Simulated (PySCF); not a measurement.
# AlI: from the state search to spectroscopic constants

What are the lowest state that PBE0 finds, the bond length, vibrational wavenumber and bond energy of AlI, and how much do these hang on the method?

Computed with PySCF 2.14.0. Level: Al jorge-DZP-DKH, I jorge-DZP-DKH, spin-free X2C with a Gaussian nucleus.

### Step 1. Input

Settings of the job:

```
atoms                         : Al, I
charge                        : 0
basis                         : Al jorge-DZP-DKH, I jorge-DZP-DKH
Hamiltonian                   : spin-free X2C with a Gaussian nucleus
basis functions               : 72
electrons treated             : 66
masses in u                   : 26.9815, 126.9045
levels                        : PBE0, PBE, r²SCAN, PBEsol, BP86, BLYP, HF, MP2, SCS-MP2, CCSD, CCSD(T)
grid                          : 80 radial by 434 angular points
occupations                   : held fixed by the projection of orbital angular momentum
dissociation limit            : Al + I, each in its ground configuration
starting distance in angstrom : 2.505
values of 2S to try           : 0, 2
```

Further steps of the session: First curve: PBE0; Excited determinants; PBE (GGA); r²SCAN; PBEsol; BP86 (GGA); BLYP; RHF; Adding correlation.

Q: Predict the outcome of this session. Wanted: for each run, Re; ωe; De; μ.

As calculated:

Lowest PBE0 solution found, without spin–orbit coupling: ¹Σ⁺ (singlet), closed shell. State 2 has its PBE0 minimum 2.57 eV higher. The other levels ran on the lowest alone.

```
      level    Re (Å)  ωe (cm⁻¹)  De (eV)  μ (D)
        RHF     2.530        326     3.15  -2.14
    RHF-MP2     2.463        368     3.96    n/a
RHF-SCS-MP2     2.472        361     3.85    n/a
   RHF-CCSD     2.474        361     3.84    n/a
RHF-CCSD(T)     2.474        361     3.92    n/a
        PBE     2.526        325     4.26  -1.53
     PBEsol     2.507        333     4.47  -1.44
       BLYP     2.547        312     4.07  -1.70
       BP86     2.526        323     4.21  -1.53
     r²SCAN     2.510        334     4.15  -1.39
       PBE0     2.510        334     4.18  -1.67
   measured  2.537102      316.1      n/a    n/a
```

De is counted to Al + I in their ground configurations. A positive dipole means Al(−)I(+).

Measured values: Huber and Herzberg, Constants of Diatomic Molecules, 1979.

Differences from the measured constants:

```
      level  Re (mÅ)  ωe (%)
        RHF       -7    +3.0
    RHF-MP2      -75   +16.4
RHF-SCS-MP2      -65   +14.3
   RHF-CCSD      -63   +14.2
RHF-CCSD(T)      -63   +14.3
        PBE      -11    +2.7
     PBEsol      -30    +5.5
       BLYP       +9    -1.4
       BP86      -11    +2.2
     r²SCAN      -27    +5.8
       PBE0      -28    +5.8
```

**Reading.** Judged by the measured constants: best bond length RHF (-7 mÅ), worst RHF-MP2 (-75 mÅ); best wavenumber BLYP (-1.4 %), worst RHF-MP2 (+16.4 %). Hartree–Fock falls on the short and stiff side, its usual fault. In a basis this small the correlated methods are far from their limit, so the ranking is that of method and basis together. Among the levels with a De in the table, it runs from 3.15 eV (RHF) to 4.47 eV (PBEsol).

Correlated steps freeze 23 core orbitals. Spin–orbit coupling is left out, which matters for elements this heavy, above all for dissociation energies.

**Sources of the measured values.**

Huber and Herzberg, Constants of Diatomic Molecules, 1979 reports, for the gas: bond length Re 2.5371 Å; harmonic wavenumber ωe 316.1 cm⁻¹.
